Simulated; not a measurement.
**Cl₃HMoO₂: single points with varied inputs**

How do the results and run time of Cl₃HMoO₂ respond when the settings are drawn wide?

Method: the settings change from run to run; program: unnamed code, Gaussian basis.

**1. The geometry**

An earlier PBE0-D4 in a triple-zeta def2 set relaxation fixed the geometry. Mo takes a core potential in def2 sets; no spin-orbit term is included.

SMILES `[O]=[Mo]([OH])([Cl])([Cl])[Cl]`, 7 atoms, charge 0, spin multiplicity 1.

Atoms are counted from 1 here; the program's logs count them from 0.

Bond lengths: O1–Mo2 1.641 Å, Mo2–O3 1.853 Å, Mo2–Cl4 2.280 Å, Mo2–Cl5 2.285 Å, Mo2–Cl6 2.310 Å, O3–H7 0.963 Å. Angles: O1–Mo2–O3 101.4°, O1–Mo2–Cl4 108.2°, O1–Mo2–Cl5 101.0°, O1–Mo2–Cl6 109.6°, O3–Mo2–Cl4 89.4°, O3–Mo2–Cl5 157.3°, O3–Mo2–Cl6 84.8°, Cl4–Mo2–Cl5 87.1°, Cl4–Mo2–Cl6 142.1°, Cl5–Mo2–Cl6 84.3°, Mo2–O3–H7 127.6°.

As a file:

```xyz
7
charge 0, multiplicity 1
O    -1.8710   -0.1656    0.3649
Mo   -0.3275    0.0491   -0.1480
O     0.6194   -0.8927    1.1364
Cl    0.1534   -1.5846   -1.6636
Cl   -0.6478    1.4452   -1.9280
Cl    0.5730    1.9210    0.8636
H     1.5618   -0.8404    1.3288
```

**2. CAM-B3LYP/def2-mTZVP**

This run has charge +1, multiplicity 2, D3(BJ) with three-body dispersion, high accuracy.

in.yaml

```yaml
crystal:
  periodic: [false, false, false]
  atoms:
    - {symbol: O, position_ang: [-1.870973, -0.165626, 0.364883]}
    - {symbol: Mo, position_ang: [-0.327458, 0.049140, -0.148016]}
    - {symbol: O, position_ang: [0.619363, -0.892673, 1.136447]}
    - {symbol: Cl, position_ang: [0.153397, -1.584639, -1.663583]}
    - {symbol: Cl, position_ang: [-0.647834, 1.445189, -1.927955]}
    - {symbol: Cl, position_ang: [0.572979, 1.920960, 0.863622]}
    - {symbol: H, position_ang: [1.561826, -0.840352, 1.328804]}
basis:
  gaussian: {orbitals: def2-mTZVP}
total_charge: 1
magnetization: {spin_polarized: true, initial_magnetization: 1}
hamiltonian: {xc: {name: CAM-B3LYP}, dispersion: d3bjatm}
accuracy: high
output: {forces: true}
```

The run is started by

```console
dft run in.yaml --threads 4 --pin off --events-out ev --progress --plain --max-ram 11315MiB
```

The log of the run, shortened:

```text
Functional definition: CAM-B3LYP
  name "CAM-B3LYP"
  cite "Yanai, Tew & Handy, Chem. Phys. Lett. 393, 51 (2004) doi:10.1016/j.cplett.2004.06.011"
  cite "Iikura, Tsuneda, Yanai & Hirao, J. Chem. Phys. 115, 3540 (2001) doi:10.1063/1.1383587"
  cite "Becke, Phys. Rev. A 38, 3098 (1988) doi:10.1103/PhysRevA.38.3098"
  cite "Lee, Yang & Parr, Phys. Rev. B 37, 785 (1988) doi:10.1103/PhysRevB.37.785"
  cite "Vosko, Wilk & Nusair, Can. J. Phys. 58, 1200 (1980) doi:10.1139/p80-159"
[...]
  # Exact exchange under (alpha + beta erf(omega r))/r, Becke's under what is left of 1/r.
[...]
2887 factors; integrals over basis functions are off by at most 1.1e-8 eV
608 factors; integrals over basis functions are off by at most 1.5e-9 eV
[...]
mean field -43528.72673196 eV, -1599.6512025687 hartree, gradient 9.3e-8 eV, S^2 0.780440; 6 other end points of the search recorded, 0 dependent functions left out
[...]
reference -43528.72675539 eV, -1599.6512034300 hartree; 41, 40 occupied and 109, 110 virtual orbitals, 2887 factors
Total energy: -43529.01643390 eV, -1599.6618489188 hartree
Atom 0 at    -1.870973    -0.165626     0.364883 Å, force     0.160779     0.074554    -0.141460 eV/Å
Atom 1 at    -0.327458     0.049140    -0.148016 Å, force     0.096971    -2.868947     1.579858 eV/Å
Atom 2 at     0.619363    -0.892673     1.136447 Å, force    -0.759707     0.407988    -0.175569 eV/Å
Atom 3 at     0.153397    -1.584639    -1.663583 Å, force    -0.243011     0.368998    -0.267640 eV/Å
Atom 4 at    -0.647834     1.445189    -1.927955 Å, force     0.213267     1.163889    -0.626758 eV/Å
Atom 5 at     0.572979     1.920960     0.863622 Å, force    -0.066844     0.981039    -0.488973 eV/Å
Atom 6 at     1.561826    -0.840352     1.328804 Å, force     0.598544    -0.127520     0.120542 eV/Å
Dipole moment:     0.485786     0.204767     0.036328 e Å
```

Run time: 40 s. Hardware: 4 threads of Arm Neoverse V1, shared host; peak memory 1.4 GiB.

Largest force 3.277 eV/Å, ⟨S²⟩ 0.780.

**3. rPW86-PBE/def2-mTZVPP**

Set apart from the defaults: D3(BJ) with three-body dispersion, high accuracy.

Edit in.yaml of step 2 so:

```diff
@@ -11,6 +11,4 @@
 basis:
-  gaussian: {orbitals: def2-mTZVP}
-total_charge: 1
-magnetization: {spin_polarized: true, initial_magnetization: 1}
-hamiltonian: {xc: {name: CAM-B3LYP}, dispersion: d3bjatm}
+  gaussian: {orbitals: def2-mTZVPP}
+hamiltonian: {xc: {name: rPW86-PBE}, dispersion: d3bjatm}
 accuracy: high
```

Same command.

The log of the run, shortened:

```text
Functional definition: rPW86-PBE
  name "rPW86-PBE"
  cite "Murray, Lee & Langreth, J. Chem. Theory Comput. 5, 2754 (2009) doi:10.1021/ct900365q"
  cite "Perdew, Burke & Ernzerhof, Phys. Rev. Lett. 77, 3865 (1996) doi:10.1103/PhysRevLett.77.3865"
  parent pbe
[...]
3196 factors; integrals over basis functions are off by at most 1.3e-8 eV
[...]
mean field -43584.41726144 eV, -1601.6977917789 hartree, gradient 5.0e-8 eV, S^2 0.000000; 0 other end points of the search recorded, 0 dependent functions left out
[...]
reference -43584.41727952 eV, -1601.6977924433 hartree; 41, 41 occupied and 126, 126 virtual orbitals, 3196 factors
Total energy: -43584.72052736 eV, -1601.7089365959 hartree
Atom 0 at    -1.870973    -0.165626     0.364883 Å, force    -3.199135    -0.474140     1.093038 eV/Å
Atom 1 at    -0.327458     0.049140    -0.148016 Å, force     1.898000     0.782975    -1.341772 eV/Å
Atom 2 at     0.619363    -0.892673     1.136447 Å, force     0.326264    -1.029921     1.215521 eV/Å
Atom 3 at     0.153397    -1.584639    -1.663583 Å, force     0.220584    -0.823321    -0.690887 eV/Å
Atom 4 at    -0.647834     1.445189    -1.927955 Å, force    -0.209818     0.679199    -0.878328 eV/Å
Atom 5 at     0.572979     1.920960     0.863622 Å, force     0.397371     0.820784     0.500325 eV/Å
Atom 6 at     1.561826    -0.840352     1.328804 Å, force     0.566733     0.044424     0.102104 eV/Å
Dipole moment:     0.378803    -0.216063     0.205182 e Å
```

Run time: 18 s. Hardware: 4 threads of Arm Neoverse V1, shared host; peak memory 0.9 GiB.

Largest force 3.414 eV/Å, dipole 2.31 D.

**4. wB97M-V/def2-TZVPD**

This run has charge +1, multiplicity 2, restricted open-shell orbitals, atoms shaken by 0.15 Å.

in.yaml

```yaml
crystal:
  periodic: [false, false, false]
  atoms:
    - {symbol: O, position_ang: [-1.649970, -0.124564, 0.518606]}
    - {symbol: Mo, position_ang: [-0.137700, 0.239159, 0.000012]}
    - {symbol: O, position_ang: [0.505462, -1.083688, 1.251104]}
    - {symbol: Cl, position_ang: [0.156705, -1.411925, -1.513800]}
    - {symbol: Cl, position_ang: [-0.401170, 1.329425, -2.049242]}
    - {symbol: Cl, position_ang: [0.872418, 1.929456, 0.978936]}
    - {symbol: H, position_ang: [1.618699, -0.923086, 1.277196]}
basis:
  gaussian: {orbitals: def2-TZVPD}
total_charge: 1
magnetization: {spin_polarized: false, initial_magnetization: 1}
hamiltonian: {xc: {name: wB97M-V}}
```

Launched as before.

The log of the run, shortened:

```text
Functional definition: wB97M-V
  name "wB97M-V"
  cite "Mardirossian & Head-Gordon, J. Chem. Phys. 144, 214110 (2016) doi:10.1063/1.4952647"
  cite "Becke, J. Chem. Phys. 107, 8554 (1997) doi:10.1063/1.475007"
  cite "Vydrov & Van Voorhis, J. Chem. Phys. 133, 244103 (2010) doi:10.1063/1.3521275"
  # Of w^i u^j: cxij and so on, Table III.
[...]
  gx(w, u) = 1 - cx + cx01*u + cx10*w
  gss(w, u) = css00 + css04*u^4 + css10*w + css20*w^2 + css43*w^4*u^3
  gos(w, u) = cos00 + cos10*w + (cos20 + cos21*u)*w^2 + (cos60 + cos61*u)*w^6
[...]
      + integral(e_c_pw_mod_opposite_spin*gos(b97_w_opposite, b97_u_opposite)) + vv10(b, c)
1594 factors; their error is unknown
381 factors; integrals over basis functions are off by at most 4.1e-5 eV
[...]
mean field -43525.47250313 eV, -1599.5316118651 hartree, gradient 5.8e-5 eV, S^2 0.750000; 4 other end points of the search recorded, 0 dependent functions left out
reference -43525.47261160 eV, -1599.5316158513 hartree; 41, 40 occupied and 226, 227 virtual orbitals, 1594 factors
Total energy: -43525.47261160 eV, -1599.5316158513 hartree
```

It took 74 s on 4 threads of Arm Neoverse V1, shared host; peak memory 2 GiB.

**5. B97M-V/def2-TZVPD**

in.yaml

```yaml
crystal:
  periodic: [false, false, false]
  atoms:
    - {symbol: O, position_ang: [-1.870973, -0.165626, 0.364883]}
    - {symbol: Mo, position_ang: [-0.327458, 0.049140, -0.148016]}
    - {symbol: O, position_ang: [0.619363, -0.892673, 1.136447]}
    - {symbol: Cl, position_ang: [0.153397, -1.584639, -1.663583]}
    - {symbol: Cl, position_ang: [-0.647834, 1.445189, -1.927955]}
    - {symbol: Cl, position_ang: [0.572979, 1.920960, 0.863622]}
    - {symbol: H, position_ang: [1.561826, -0.840352, 1.328804]}
basis:
  gaussian: {orbitals: def2-TZVPD}
hamiltonian: {xc: {name: B97M-V}}
output: {forces: true}
```

Same command.

The log of the run, shortened:

```text
Functional definition: B97M-V
  name "B97M-V"
  cite "Mardirossian & Head-Gordon, J. Chem. Phys. 142, 074111 (2015) doi:10.1063/1.4907719"
  cite "Becke, J. Chem. Phys. 107, 8554 (1997) doi:10.1063/1.475007"
  cite "Vydrov & Van Voorhis, J. Chem. Phys. 133, 244103 (2010) doi:10.1063/1.3521275"
  # Of w^i u^j: cxij and so on, Table III.
[...]
  gx(w, u) = cx00 + cx01*u + cx02*u^2 + (cx10 + cx11*u)*w
  gss(w, u) = css00 + css02*u^2 + css10*w + (css32*w^3 + css42*w^4)*u^2
  gos(w, u) = cos00 + cos01*u + cos03*u^3 + cos10*w + cos32*w^3*u^2
[...]
      + integral(e_c_pw_mod_opposite_spin*gos(b97_w_opposite, b97_u_opposite)) + vv10(b, c)
1567 factors; their error is unknown
[...]
mean field -43532.57802531 eV, -1599.7927349891 hartree, gradient 1.8e-5 eV, S^2 0.000000; 0 other end points of the search recorded, 0 dependent functions left out
[...]
reference -43532.57815863 eV, -1599.7927398885 hartree; 41, 41 occupied and 226, 226 virtual orbitals, 1567 factors
Total energy: -43532.57815863 eV, -1599.7927398885 hartree
Atom 0 at    -1.870973    -0.165626     0.364883 Å, force    -0.667428    -0.117347     0.248966 eV/Å
Atom 1 at    -0.327458     0.049140    -0.148016 Å, force     0.424373     0.193557    -0.268493 eV/Å
Atom 2 at     0.619363    -0.892673     1.136447 Å, force     0.218368    -0.226364     0.289190 eV/Å
Atom 3 at     0.153397    -1.584639    -1.663583 Å, force     0.060846    -0.209069    -0.147557 eV/Å
Atom 4 at    -0.647834     1.445189    -1.927955 Å, force    -0.067190     0.167934    -0.229925 eV/Å
Atom 5 at     0.572979     1.920960     0.863622 Å, force     0.102555     0.175775     0.133771 eV/Å
Atom 6 at     1.561826    -0.840352     1.328804 Å, force    -0.071524     0.015515    -0.025951 eV/Å
Dipole moment:     0.378467    -0.218396     0.207623 e Å
```

It took 15 s on 4 threads of Arm Neoverse V1, shared host; peak memory 0.6 GiB.

Largest force 0.722 eV/Å, dipole 2.32 D.

**6. SPW92/ANO-RCC-VTZP**

Set apart from the defaults: multiplicity 3, the search for lower states set to off.

Edit in.yaml of step 5 so:

```diff
@@ -11,4 +11,6 @@
 basis:
-  gaussian: {orbitals: def2-TZVPD}
-hamiltonian: {xc: {name: B97M-V}}
+  gaussian: {orbitals: ANO-RCC-VTZP}
+magnetization: {spin_polarized: true, initial_magnetization: 2}
+hamiltonian: {xc: {name: SPW92}}
+scf: {lower_state_search: off}
 output: {forces: true}
```

Same command.

The log of the run, shortened:

```text
Functional definition: SPW92
  name "SPW92"
  cite "Dirac, Proc. Camb. Phil. Soc. 26, 376 (1930) doi:10.1017/S0305004100016108"
  cite "Slater, Phys. Rev. 81, 385 (1951) doi:10.1103/PhysRev.81.385"
  cite "Perdew & Wang, Phys. Rev. B 45, 13244 (1992) doi:10.1103/PhysRevB.45.13244"
[...]
2065 factors; their error is unknown
[...]
mean field -151688.31779542 eV, -5574.4428609471 hartree, gradient 7.6e-6 eV, S^2 2.003105; 0 other end points of the search recorded, 0 dependent functions left out
[...]
reference -151688.31786387 eV, -5574.4428634626 hartree; 56, 54 occupied and 188, 190 virtual orbitals, 2065 factors
Total energy: -151688.31786387 eV, -5574.4428634626 hartree
Relativity: scalar
Atom 0 at    -1.870973    -0.165626     0.364883 Å, force    -0.467717    -0.038895     0.134439 eV/Å
Atom 1 at    -0.327458     0.049140    -0.148016 Å, force    -1.454429     0.693740    -0.273316 eV/Å
Atom 2 at     0.619363    -0.892673     1.136447 Å, force     1.006494    -1.110722     0.986470 eV/Å
Atom 3 at     0.153397    -1.584639    -1.663583 Å, force     0.115711    -0.102521    -0.223414 eV/Å
Atom 4 at    -0.647834     1.445189    -1.927955 Å, force     0.291569     0.462230    -0.693168 eV/Å
Atom 5 at     0.572979     1.920960     0.863622 Å, force     0.001076     0.072191    -0.138905 eV/Å
Atom 6 at     1.561826    -0.840352     1.328804 Å, force     0.507296     0.023976     0.207894 eV/Å
Dipole moment:     0.489599    -0.027565     0.081971 e Å
Checks for a lower state left out: stability, starts, cluster_reference, orbital_swaps, neighbouring_geometries, increment
```

It took 8.5 s on 4 threads of Arm Neoverse V1, shared host; peak memory 0.75 GiB.

Largest force 1.794 eV/Å, dipole 2.39 D, ⟨S²⟩ 2.003.

**7. B3LYP5/def2-mTZVP**

Edit in.yaml of step 6 so:

```diff
@@ -11,6 +11,3 @@
 basis:
-  gaussian: {orbitals: ANO-RCC-VTZP}
-magnetization: {spin_polarized: true, initial_magnetization: 2}
-hamiltonian: {xc: {name: SPW92}}
-scf: {lower_state_search: off}
-output: {forces: true}
+  gaussian: {orbitals: def2-mTZVP}
+hamiltonian: {xc: {name: B3LYP5}}
```

Launched as before.

The log of the run, shortened:

```text
Functional definition: B3LYP5
  name "B3LYP5"
  cite "Stephens, Devlin, Chabalowski & Frisch, J. Phys. Chem. 98, 11623 (1994) doi:10.1021/j100096a001"
  cite "Becke, Phys. Rev. A 38, 3098 (1988) doi:10.1103/PhysRevA.38.3098"
  cite "Lee, Yang & Parr, Phys. Rev. B 37, 785 (1988) doi:10.1103/PhysRevB.37.785"
  cite "Vosko, Wilk & Nusair, Can. J. Phys. 58, 1200 (1980) doi:10.1139/p80-159"
[...]
1393 factors; their error is unknown
[...]
mean field -43534.81072603 eV, -1599.8747852270 hartree, gradient 8.6e-6 eV, S^2 0.000000; 0 other end points of the search recorded, 0 dependent functions left out
reference -43534.81102681 eV, -1599.8747962804 hartree; 41, 41 occupied and 109, 109 virtual orbitals, 1393 factors
Total energy: -43534.81102681 eV, -1599.8747962804 hartree
```

It took 3 s on 4 threads of Arm Neoverse V1, shared host.

**8. revPBE/def2-TZVP**

Edit in.yaml of step 7 so:

```diff
@@ -11,3 +11,3 @@
 basis:
-  gaussian: {orbitals: def2-mTZVP}
-hamiltonian: {xc: {name: B3LYP5}}
+  gaussian: {orbitals: def2-TZVP}
+hamiltonian: {xc: {name: revPBE}}
```

Launched as before.

The log of the run:

```text
Functional definition: revPBE
  name "revPBE"
  cite "Zhang & Yang, Phys. Rev. Lett. 80, 890 (1998) doi:10.1103/PhysRevLett.80.890"
  cite "Perdew, Burke & Ernzerhof, Phys. Rev. Lett. 77, 3865 (1996) doi:10.1103/PhysRevLett.77.3865"
  parameter kappa = 1.245
  parameter beta = 0.06672455060314922
  exchange = pbe_x(kappa = kappa, mu = beta*pi^2/3)
  correlation = pbe_c(beta = beta)
1422 factors; their error is unknown
mean field evaluation 1: about -43521.6204 eV, gradient 9.7e1 eV
mean field evaluation 2: about -43186.8609 eV, gradient 3.6e2 eV
mean field evaluation 4: about -43522.1299 eV, gradient 8.2e1 eV
mean field evaluation 8: about -43536.9150 eV, gradient 2.7e0 eV
mean field evaluation 16: about -43536.9184 eV, gradient 2.2e-2 eV
mean field -43536.91841994 eV, -1599.9522415496 hartree, gradient 5.3e-5 eV, S^2 0.000000; 0 other end points of the search recorded, 0 dependent functions left out
reference -43536.91849507 eV, -1599.9522443106 hartree; 41, 41 occupied and 178, 178 virtual orbitals, 1422 factors
Total energy: -43536.91849507 eV, -1599.9522443106 hartree
```

Run time: 2.7 s. Hardware: 4 threads of Arm Neoverse V1, shared host.

**9. RPA/def2-mTZVPP**

This run has the search for lower states set to off.

Edit in.yaml of step 8 so:

```diff
@@ -11,3 +11,5 @@
 basis:
-  gaussian: {orbitals: def2-TZVP}
-hamiltonian: {xc: {name: revPBE}}
+  gaussian: {orbitals: def2-mTZVPP}
+hamiltonian: {xc: {name: HF}}
+correlation: {method: rpa}
+scf: {lower_state_search: off}
```

The command is unchanged.

The log of the run, shortened:

```text
Functional definition: HF
  name "HF"
  cite "Fock, Z. Phys. 61, 126 (1930) doi:10.1007/BF01340294"
  parent pbe
[...]
1583 factors; integrals over basis functions are off by at most 8.3e-4 eV
[...]
mean field -43442.52282902 eV, -1596.4832675668 hartree, gradient 2.0e-6 eV, S^2 0.000000; 0 other end points of the search recorded, 0 dependent functions left out
17 core orbitals not correlated: weight in the atoms' cores, before any rotation towards them, 1.000 or more for the frozen orbitals, at most 0.000 for the correlated occupied ones
reference -43442.52282902 eV, -1596.4832675668 hartree; 24, 24 occupied and 126, 126 virtual orbitals, 1583 factors
Total energy: -43479.49493025 eV, -1597.8419672264 hartree
Checks for a lower state left out: stability, starts, cluster_reference, orbital_swaps, neighbouring_geometries, increment
```

It took 2.9 s on 4 threads of Arm Neoverse V1, shared host.

**10. The runs in one table**

| level | charge | multiplicity | geometry | functions | energy (eV) | time |
| --- | --- | --- | --- | --- | --- | --- |
| CAM-B3LYP/def2-mTZVP | 1 | 2 | relaxed | 150 | -43529.016 | 40 s |
| rPW86-PBE/def2-mTZVPP | 0 | 1 | relaxed | 167 | -43584.721 | 18 s |
| wB97M-V/def2-TZVPD | 1 | 2 | shaken | 267 | -43525.473 | 74 s |
| B97M-V/def2-TZVPD | 0 | 1 | relaxed | 267 | -43532.578 | 15 s |
| SPW92/ANO-RCC-VTZP | 0 | 3 | relaxed | 244 | -151688.318 | 8.5 s |
| B3LYP5/def2-mTZVP | 0 | 1 | relaxed | 150 | -43534.811 | 3 s |
| revPBE/def2-TZVP | 0 | 1 | relaxed | 219 | -43536.918 | 2.7 s |
| RPA/def2-mTZVPP | 0 | 1 | relaxed | 167 | -43479.495 | 2.9 s |

**11. What came out**

| quantity | value |
| --- | --- |
| runs | 8 |
| quickest | revPBE/def2-TZVP, 2.7 s |
| slowest | wB97M-V/def2-TZVPD, 74 s |
| spread of total energies, same state and geometry | 105.2 eV |
| dipole, same state and geometry | 2.31 to 2.32 D |

In words: wB97M-V/def2-TZVPD took 27 times as long as revPBE/def2-TZVP. The jobs differ in tasks and options as well as level. Total energies at one charge and spin differ by 105 eV between levels, so only differences within one level mean anything. At the PBE0-D4/def2-TZVP geometry and in the same state, the sound runs without point charges leave forces up to 3.41 eV/Å (rPW86-PBE/def2-mTZVPP).
